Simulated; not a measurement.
# HF on a Si(100) slab cut from the Fd-3m phase: a line through an energy map, part 3 of 3

Aim: follow the energy of HF on a Si(100) slab cut from the Fd-3m phase (16 atoms of substrate and one adsorbate in a 2 × 2 cell) along one coordinate, height of the HF axis above the plane of Si13, with the other held at distance F17-H18 = 1.099 Å.

DFT PBE, scalar-relativistic, plane waves, PAW.

### Step 8. Grid point (1.099 Å, 3.60 Å)

input.yaml

```yaml
crystal:
  lattice:
    - [7.7354122308, 0.0, 0.0]
    - [0.0, 7.7354122308, 0.0]
    - [0.0, 0.0, 22.1119220869]
  atoms:
    - { symbol: Si, position: [0.0, 0.25, 0.1808978878] }
    - { symbol: Si, position: [0.0, 0.75, 0.1808978878] }
    - { symbol: Si, position: [0.5, 0.25, 0.1808978878] }
    - { symbol: Si, position: [0.5, 0.75, 0.1808978878] }
    - { symbol: Si, position: [0.0, 0.0, 0.2427396673] }
    - { symbol: Si, position: [0.0, 0.5, 0.2427396673] }
    - { symbol: Si, position: [0.5, 0.0, 0.2427396673] }
    - { symbol: Si, position: [0.5, 0.5, 0.2427396673] }
    - { symbol: Si, position: [0.25, 0.0, 0.3062012269] }
    - { symbol: Si, position: [0.25, 0.5, 0.3062012269] }
    - { symbol: Si, position: [0.75, 0.0, 0.3062012269] }
    - { symbol: Si, position: [0.75, 0.5, 0.3062012269] }
    - { symbol: Si, position: [0.25, 0.25, 0.3668573928] }
    - { symbol: Si, position: [0.25, 0.75, 0.3668573928] }
    - { symbol: Si, position: [0.75, 0.25, 0.3668573928] }
    - { symbol: Si, position: [0.75, 0.75, 0.3668573928] }
    - { symbol: F, position: [0.1789630619, 0.25, 0.5296654918] }
    - { symbol: H, position: [0.3210369381, 0.25, 0.5296654918] }
basis:
  ecutwfc: 420
kpoints:
  mp_grid: { grid: [4, 4, 1] }
hamiltonian:
  xc: pbe
scf:
  occupations: { method: gaussian, width: 0.05 }
output:
  forces: true
  eigenvalues: true
efield:
  axis: 3
  dipole_correction: true
  ramp_width: 0.04
```

Command:

```bash
> dft run input.yaml --threads 1 --pin off --max-ram 3072MiB --backend cpu --events-out ev --progress --plain --runs-dir out
```

Log:

```text
Warning: RAYON_NUM_THREADS=1 ignored (pool sized by the plan → 1); use --threads N
Engine: dft, x86_64-unknown-linux-gnu
Pseudopotentials: kind: paw
Pseudopotential: Si, paw, valence charge 4, recommended cutoff 420 eV (normal), Si.paw
Pseudopotential: F, paw, valence charge 7, recommended cutoff 420 eV (normal), F.paw
Pseudopotential: H, paw, valence charge 1, recommended cutoff 420 eV (normal), H.paw
Functional definition: PBE
  parameter kappa = 0.804
  parameter beta = 0.06672455060314922
  exchange = pbe_x(kappa = kappa, mu = beta*pi^2/3)
  correlation = pbe_c(beta = beta)
Crystal: 18 atoms, lattice volume = 1323.102 Å³
Basis set: ecut = 420 eV, 25797 PW (Γ), exchange–correlation on 108×108×300 points (8 copies of the dense FFT grid, shifted against one another)
Bands: 54, of which v1, the nominal top of the filled ones, is band 36 counted from 1 (35 counted from 0)
Symmetry: 2 space group operations
Space group: Pm (ITA 6), of the structure as read, at distance tolerance 1.1e-4 Å
k-points: 9 of 16 (time reversal used)
Non-local potential: Si, projectors of the file, l = 0: 2, l = 1: 2, l = 2: 2
Non-local potential: F, projectors of the file, l = 0: 2, l = 1: 2, l = 2: 1
Non-local potential: H, projectors of the file, l = 0: 2, l = 1: 1
PAW form: soft (Blöchl's): semilocal exchange-correlation on the pseudo side does not see the compensation charge
PAW one-centre angular grid: Si, 110 points (default); XC on 64 Gauss nodes
PAW one-centre angular grid: F, 110 points (default); XC on 64 Gauss nodes
PAW one-centre angular grid: H, 110 points (default); XC on 64 Gauss nodes
Initial density: superposition of atomic densities (neutral atoms: chi_scale 0, normalization atom), corrected by the library's trained network
Initial wavefunctions: pseudopotential atomic-orbital guess
Functional: x = pbe(κ = 0.804, μ = 0.2195149727645171), c = pbe(β = 0.06672455060314922)
SCF iter   1: F=—  HF=-10981.992213 eV  |F-HF|=—  |Δ(HF+E_count)|=         —  Δρ=2.16e-3  dr2=1.44e-1  ethr=1.77e-3  p=-0.053 e·Å  D=-7.29e-3 V/Å  ΔV_dip=0.16 eV  dr2_dipole=4.94e-6  V_vac-E_F(+/−)=5.41/5.25 eV  ⟨swp⟩=9.2  Hψ=2802  notcnv=0  defer=23
efield: sawtooth ramp at fractional position 0.8353 (placed from the atoms, in the widest stretch of the axis that holds none; the zero of the levels goes with the place), width 0.0400; the density the first Hamiltonian is built on has a dipole p = -0.053 e·Å; the dipole correction subtracts the counter field D = -7.29e-3 V/Å, which shifts the + side's vacuum level by +0.16 eV against the − side's; the planar-averaged density in the ramp window peaks in size at 3.8e-5 e/Å³
preconditioner: auto → LDOS  [metal: Δε(μ)=0.045 eV  Ē_g=6.726 eV  σ=0.050 eV  W_gap=0.45  n_scr=102 (ndim 8)  ℏωp=8.5 eV  f_vac=0.592  D(μ)=6.72/eV (n_scr^D=18)  β→1.0]
SCF iter   2: F=—  HF=-10981.967267 eV  |F-HF|=—  |Δ(HF+E_count)|=   2.49e-2  Δρ=8.83e-4  dr2=2.46e-2  ethr=1.99e-4  p=0.001 e·Å  D=1.46e-4 V/Å  ΔV_dip=-0.00 eV  dr2_dipole=8.79e-4  V_vac-E_F(+/−)=5.29/5.29 eV  ⟨swp⟩=2.4  Hψ=882  notcnv=0  defer=100
SCF iter   3: F=—  HF=-10981.966409 eV  |F-HF|=—  |Δ(HF+E_count)|=   8.57e-4  Δρ=3.05e-4  dr2=3.27e-3  ethr=3.42e-5  p=0.000 e·Å  D=1.29e-5 V/Å  ΔV_dip=-0.00 eV  dr2_dipole=1.49e-4  V_vac-E_F(+/−)=5.28/5.28 eV  ⟨swp⟩=2.0  Hψ=648  notcnv=0  defer=100
SCF iter   4: F=—  HF=-10981.966434 eV  |F-HF|=—  |Δ(HF+E_count)|=   2.46e-5  Δρ=2.20e-4  dr2=5.30e-4  ethr=4.55e-6  p=-0.002 e·Å  D=-2.15e-4 V/Å  ΔV_dip=0.00 eV  dr2_dipole=2.39e-6  V_vac-E_F(+/−)=5.29/5.28 eV  ⟨swp⟩=2.3  Hψ=710  notcnv=0  defer=100
SCF iter   5: F=—  HF=-10981.966382 eV  |F-HF|=—  |Δ(HF+E_count)|=   5.25e-5  Δρ=1.21e-4  dr2=1.47e-4  ethr=7.36e-7  p=-0.001 e·Å  D=-1.99e-4 V/Å  ΔV_dip=0.00 eV  dr2_dipole=2.78e-6  V_vac-E_F(+/−)=5.29/5.28 eV  ⟨swp⟩=3.0  Hψ=567  notcnv=0  defer=100
SCF iter   6: F=—  HF=-10981.966362 eV  |F-HF|=—  |Δ(HF+E_count)|=   1.93e-5  Δρ=2.14e-5  dr2=7.96e-6  ethr=2.05e-7  p=-0.001 e·Å  D=-1.42e-4 V/Å  ΔV_dip=0.00 eV  dr2_dipole=2.72e-7  V_vac-E_F(+/−)=5.29/5.28 eV  ⟨swp⟩=2.0  Hψ=558  notcnv=0  defer=100
SCF iter   7: F=—  HF=-10981.966486 eV  |F-HF|=—  |Δ(HF+E_count)|=   1.24e-4  Δρ=7.89e-6  dr2=1.01e-6  ethr=1.11e-8  p=-0.001 e·Å  D=-1.39e-4 V/Å  ΔV_dip=0.00 eV  dr2_dipole=5.57e-9  V_vac-E_F(+/−)=5.29/5.28 eV  ⟨swp⟩=2.0  Hψ=659  notcnv=0  defer=100
SCF iter   8: F=-10981.966487 eV  HF=-10981.966487 eV  |F-HF|=1.07e-7  |Δ(HF+E_count)|=   9.85e-7  Δρ=1.70e-6  dr2=6.83e-8  ethr=1.39e-10  p=-0.001 e·Å  D=-1.42e-4 V/Å  ΔV_dip=0.00 eV  dr2_dipole=4.85e-9  V_vac-E_F(+/−)=5.29/5.28 eV  ⟨swp⟩=16.0  Hψ=3529  notcnv=0
SCF 1 converged in 8 iterations: F = -10981.966487 eV  dr2 = 6.83e-8
SCF converged after 8 iterations
Free energy (F): -10981.966487 eV
Harris-Foulkes:  -10981.966487 eV  (|F-HF|=1.07e-7)
Internal energy: -10981.956434 eV  (E = F + TS)
E sigma→0 (E₀):  -10981.961460 eV
Entropy (-TS):   -0.010053 eV (-0.559 meV/atom)
Fermi energy:    -2.407193 eV
Dipole field:    D = -0.000106 V/Å  (p = -0.000772 e·Å, saw-weighted, corrected)
Work function:   Φ+ = 5.2865 eV   Φ− = 5.2842 eV
Levels:          The Fermi level and band energies are counted from a zero that moves with the ramp; work functions are not
--- Per-component energies (eV) ---
  E_band       = -523.800194
  E_kinetic    = 819.462347
  E_local      = -14037.510351  (includes V_loc(G=0)·N_el)
  E_nonlocal   = 490.588194
  E_hartree    = 6566.121220
  E_xc         = -949.121489
  E_vxc        = -829.931215  (∫ρ·V_xc dr)
  E_paw        = -8397.710362  (= ΣΔE_a)
  E_vpaw       = -98.634812  (= ΣTr[D̂ρ^β])
  E_aug_tail   = 0.001313  (compensation charges beyond the density's cutoff)
  E_efield     = 0.000000  (sawtooth field / dipole correction)
  E_vefield    = -0.008864  (∫n·V_field dr)
  E_ewald      = 4526.212694
  E_smearing   = -0.010053  (= −TS)
  E_closure    = 0.000000  (closes the sum)
  Σ components = -10981.966487   (vs F -10981.966487, Δ=0.00e0)
--- Forces (eV/Å), atoms counted from 1 ---
  atom   1  Si     0.00211019     0.00000000     0.16915896
  atom   2  Si     0.00259464     0.00000000     0.16812232
  atom   3  Si     0.00063160     0.00000000     0.16587737
  atom   4  Si    -0.00286284     0.00000000     0.16642569
  atom   5  Si    -0.00189529    -0.00987455    -0.23732112
  atom   6  Si    -0.00189529     0.00987455    -0.23732112
  atom   7  Si     0.00065241     0.01044144    -0.23261237
  atom   8  Si     0.00065241    -0.01044144    -0.23261237
  atom   9  Si    -0.02340190    -0.00535913     0.07927034
  atom  10  Si    -0.02340190     0.00535913     0.07927034
  atom  11  Si     0.01282418    -0.00025268     0.07701159
  atom  12  Si     0.01282418     0.00025268     0.07701159
  atom  13  Si     0.07281050     0.00000000    -0.00671874
  atom  14  Si     0.00523329     0.00000000    -0.00551232
  atom  15  Si    -0.04558405     0.00000000    -0.00179869
  atom  16  Si    -0.00527876     0.00000000    -0.00901495
  atom  17  F      5.16914837     0.00000000     0.01427110
  atom  18  H     -5.17516915     0.00000000    -0.03357229
  max |Σ_I F_I| component: 6.47e-5 eV/Å
--- Band table (eV; the first three rows and the last of 9) ---
  k-point 0: bands = ["-26.1041", "-13.2089", "-11.8098", "-11.6125", "-11.5459", "-11.0627", "-9.9693", "-9.8437", "-9.7972", "-9.7622", "-9.2092", "-9.0489", "-8.9793", "-8.2537", "-7.8179", "-7.4792", "-7.4526", "-6.4664", "-6.4443", "-5.3125", "-5.3018", "-4.6060", "-4.3535", "-4.2769", "-4.1584", "-4.0450", "-3.8239", "-3.7919", "-3.6618", "-3.6266", "-3.3731", "-3.3671", "-3.2595", "-2.9738", "-2.4324", "-2.2946", "-2.2870", "-2.0206", "-1.6265", "-1.6112", "-1.1065", "-0.6587", "-0.4739", "-0.2695", "0.0549", "0.2646", "0.2947", "0.3315", "0.3633", "0.4235", "0.4523", "0.8398", "0.8899", "1.2565"]
  k-point 1: bands = ["-26.1041", "-13.0810", "-12.1708", "-11.4755", "-11.4094", "-10.9205", "-10.4285", "-10.3693", "-9.8255", "-9.7618", "-9.4370", "-8.3458", "-8.2995", "-7.9456", "-7.4608", "-7.4388", "-7.3874", "-6.4669", "-6.4446", "-5.4831", "-5.4670", "-5.1832", "-4.9652", "-4.5783", "-4.4088", "-4.3597", "-4.0691", "-3.5252", "-3.4653", "-3.3584", "-3.3400", "-3.2576", "-3.2092", "-3.1811", "-2.6709", "-2.5752", "-2.5663", "-1.9562", "-1.7916", "-1.7765", "-0.9834", "-0.4163", "-0.1022", "-0.0341", "0.1117", "0.3436", "0.7316", "0.7612", "0.8164", "0.8532", "1.4061", "1.4494", "1.4681", "1.4792"]
  k-point 2: bands = ["-26.1041", "-12.7112", "-12.7106", "-11.0713", "-11.0699", "-11.0066", "-11.0063", "-10.4996", "-10.4981", "-9.7621", "-8.5220", "-8.5199", "-7.6084", "-7.6041", "-7.6022", "-7.6020", "-6.4713", "-6.4450", "-5.9899", "-5.9860", "-5.4441", "-5.4405", "-5.3396", "-5.3390", "-5.2920", "-5.2918", "-3.8263", "-3.8261", "-3.0804", "-3.0759", "-3.0445", "-3.0433", "-3.0405", "-3.0338", "-2.5076", "-2.5073", "-2.3864", "-2.3850", "-2.3669", "-2.3635", "-0.6267", "-0.6252", "-0.1092", "-0.1047", "0.4135", "0.4161", "0.6852", "1.0798", "1.3039", "1.5956", "1.6076", "1.6428", "1.6604", "1.9849"]
  k-point 8: bands = ["-26.1041", "-12.2301", "-12.2296", "-12.2260", "-12.2254", "-10.4163", "-10.4143", "-10.4119", "-10.4110", "-9.7623", "-8.1911", "-8.1875", "-8.1848", "-8.1842", "-6.5439", "-6.4956", "-6.4954", "-6.4947", "-6.4449", "-6.4198", "-5.3059", "-5.3054", "-5.3036", "-5.3034", "-5.2331", "-5.2326", "-5.2293", "-5.2265", "-2.9562", "-2.9466", "-2.9401", "-2.9318", "-2.7031", "-2.6975", "-2.6919", "-2.6822", "-1.8117", "-1.8091", "-1.8083", "-1.8057", "-1.4608", "-1.4570", "-1.4565", "-1.4561", "0.8346", "1.5777", "1.5846", "1.5920", "1.6747", "2.0867", "2.1210", "2.1254", "2.1469", "2.1954"]
```

It took 18 s on 1 thread of AMD EPYC 9R45 (Zen 5), shared host; peak memory 1.3 GiB.

This gives work function 5.29 eV.

### Step 9. What came out

This closing draws on all 3 parts.

```
height of the HF axis above the plane of Si13 (Å)  step  energy (eV)  slope (eV per Å)  work function of the top face (eV)  dipole moment (e·Å)
                                             1.12     3         7.58             −39.1                                4.75                0.187
                                             1.44     –         1.41              −7.2                                4.73                0.199
                                             1.76     4         0.39              −1.0                                4.76                0.191
                                             2.08     5         0.21              −0.4                                4.88                0.147
                                             2.60     6         0.05              −0.2                                5.12                0.057
                                             3.00     7       0.0025              −0.1                                5.24                0.017
                                             3.60     8         0.00               0.0                                5.29               −0.001
```

Energies count from the lowest point of the line. Rows without a step come from runs not printed here or follow by symmetry. Slopes come from the forces (and the stress, where the cell changes), not from differences of energies.

What this shows: The lowest point computed is at the end of the line, 3.60 Å, but the slope there points inward, so the minimum lies between it and the next point. The highest point computed, at 1.12 Å, lies 7.58 eV above the lowest. This is one cut through a surface in two coordinates; the map's lowest point lies off it. The runs have no spin polarisation; an open-shell atom or a torn bond's fragment regains its moment more than about 2.3 Å from its partners, so points where that holds lie too high, by up to some tenths of an eV; an intact closed-shell molecule is not affected. Spin polarisation is off in the runs that give these values; a magnetic solution could lie lower. Where forces pass 15 eV/Å atoms stand far too close, the PAW spheres overlap strongly and those numbers are rough.
